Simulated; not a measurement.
# GaH₃+ (quartet): inputs that go wrong

3 inputs are run for GaH₃+ (quartet) as typed; the log has to tell whether the result can be used and what must change.

Program: an electronic-structure code, Gaussian basis. Level of theory: the settings change from run to run. These are calculated values, not measurements.

25 further runs of the same task are left out: 5 for a known fault of the program, 7 that didn't finish, 13 set aside as unsound or not needed.

### Step 1. The geometry

The geometry is a PBE0/def2-TZVP stationary point (not a proven minimum) of the parent state, kept for this charge and spin. No spin-orbit coupling is included. The filled d shell of Ga may be among the frozen orbitals whatever the setting's name suggests; the logs give the count.

4 atoms, charge 1, spin multiplicity 4.

Atoms are counted from 1 here; the program's logs count them from 0.

Bond lengths: Ga1–H2 1.585 Å, Ga1–H3 1.955 Å, Ga1–H4 1.955 Å, H3–H4 0.811 Å. Angles: H2–Ga1–H3 100.5°, H2–Ga1–H4 100.5°, H3–Ga1–H4 23.9°, Ga1–H3–H4 78.0°, Ga1–H4–H3 78.0°.

Coordinates:

```xyz
4
charge 1, multiplicity 4
Ga    0.00000    0.02773   -0.04569
H     0.00000   -1.47760   -0.54147
H     0.40542   -0.22016    1.85118
H    -0.40542   -0.22016    1.85118
```

### Step 2. Input 1

in.yaml

```yaml
crystal:
  periodic: [false, false, false]
  atoms:
    - {symbol: Ga, position_ang: [0.000000, 0.027726, -0.045695]}
    - {symbol: H, position_ang: [0.000000, -1.477599, -0.541473]}
    - {symbol: H, position_ang: [0.405418, -0.220158, 1.851181]}
    - {symbol: H, position_ang: [-0.405418, -0.220158, 1.851181]}
basis:
  gaussian: {orbitals: cc-pVDZ, point_charges: [{charge: -0.50, position_ang: [4.231, -0.821, 0.423]}]}
total_charge: 1
magnetization: {spin_polarized: false, initial_magnetization: 3}
correlation: {method: ccsd_t, frozen_orbitals: {Ga: 9}}
scf: {lower_state_search: full}
output: {forces: true}
```

Started as:

```sh
> dft run in.yaml --threads 1 --pin off --events-out ev --progress --plain --max-ram 2393MiB
```

Standard output:

```text
Functional definition: HF
  name "HF"
  cite "Fock, Z. Phys. 61, 126 (1930) doi:10.1007/BF01340294"
  parent pbe
  exchange = exact_x
  correlation = 0
Error: "frozen_orbitals" has no count for H
```

Wall time 0.03 s (1 thread of Intel Xeon 6975P-C, shared host).

**Diagnosis.** The run was refused. The frozen-orbital counts are incomplete or too large. Fix: leave frozen_orbitals out, or give each element a count that its core has.

### Step 3. Input 2

in.yaml

```yaml
crystal:
  periodic: [false, false, false]
  atoms:
    - {symbol: Ga, position_ang: [0.000000, 0.027726, -0.045695]}
    - {symbol: H, position_ang: [0.000000, -1.477599, -0.541473]}
    - {symbol: H, position_ang: [0.405418, -0.220158, 1.851181]}
    - {symbol: H, position_ang: [-0.405418, -0.220158, 1.851181]}
basis:
  gaussian: {orbitals: cc-pVDZ}
total_charge: 1
magnetization: {spin_polarized: false, initial_magnetization: 4}
correlation: {method: ccsd, electrons: valence, diis_vectors: 4}
```

Launched as before.

Standard output:

```text
Error: a molecule whose nuclei and cores have a total charge of 34 cannot have a net charge of 1 together with 4 unpaired electrons
```

Wall time 0.03 s (1 thread of Intel Xeon 6975P-C, shared host).

**Diagnosis.** The run was refused. The number of unpaired electrons doesn't fit the electron count. To mend it, make charge and initial_magnetization agree.

### Step 4. Input 3

in.yaml

```yaml
crystal:
  periodic: [false, false, false]
  atoms:
    - {symbol: Ga, position_ang: [0.000000, 0.027726, -0.045695]}
    - {symbol: H, position_ang: [0.000000, -1.477599, -0.541473]}
    - {symbol: H, position_ang: [0.405418, -0.220158, 1.851181]}
    - {symbol: H, position_ang: [-0.405418, -0.220158, 1.851181]}
basis:
  gaussian: {orbitals: def2-mTZVP, fitting: {mean_field: def2-universal-jkfit}}
total_charge: 1
magnetization: {spin_polarized: false, initial_magnetization: 3}
correlation: {method: mp2, frozen_orbitals: {Ga: 0}}
```

Same command.

Standard output:

```text
Functional definition: HF
  name "HF"
  cite "Fock, Z. Phys. 61, 126 (1930) doi:10.1007/BF01340294"
  parent pbe
  exchange = exact_x
  correlation = 0
Error: "frozen_orbitals" has no count for H
```

Run time: 0.06 s. Hardware: 1 thread of Intel Xeon 6975P-C, shared host.

**Diagnosis.** The run was refused. The frozen-orbital counts are incomplete or too large. To mend it, leave frozen_orbitals out, or give each element a count that its core has.

### Step 5. How the runs ended

```tsv
input	level	ended	cause	time
1	CCSD(T) on ROHF/cc-pVDZ	refused	the frozen-orbital counts are incomplete or too large	0.03 s
2	CCSD on ROHF/cc-pVDZ	refused	the number of unpaired electrons doesn't fit the electron count	0.03 s
3	MP2 on ROHF/def2-mTZVP	refused	the frozen-orbital counts are incomplete or too large	0.06 s
```

3 refused.
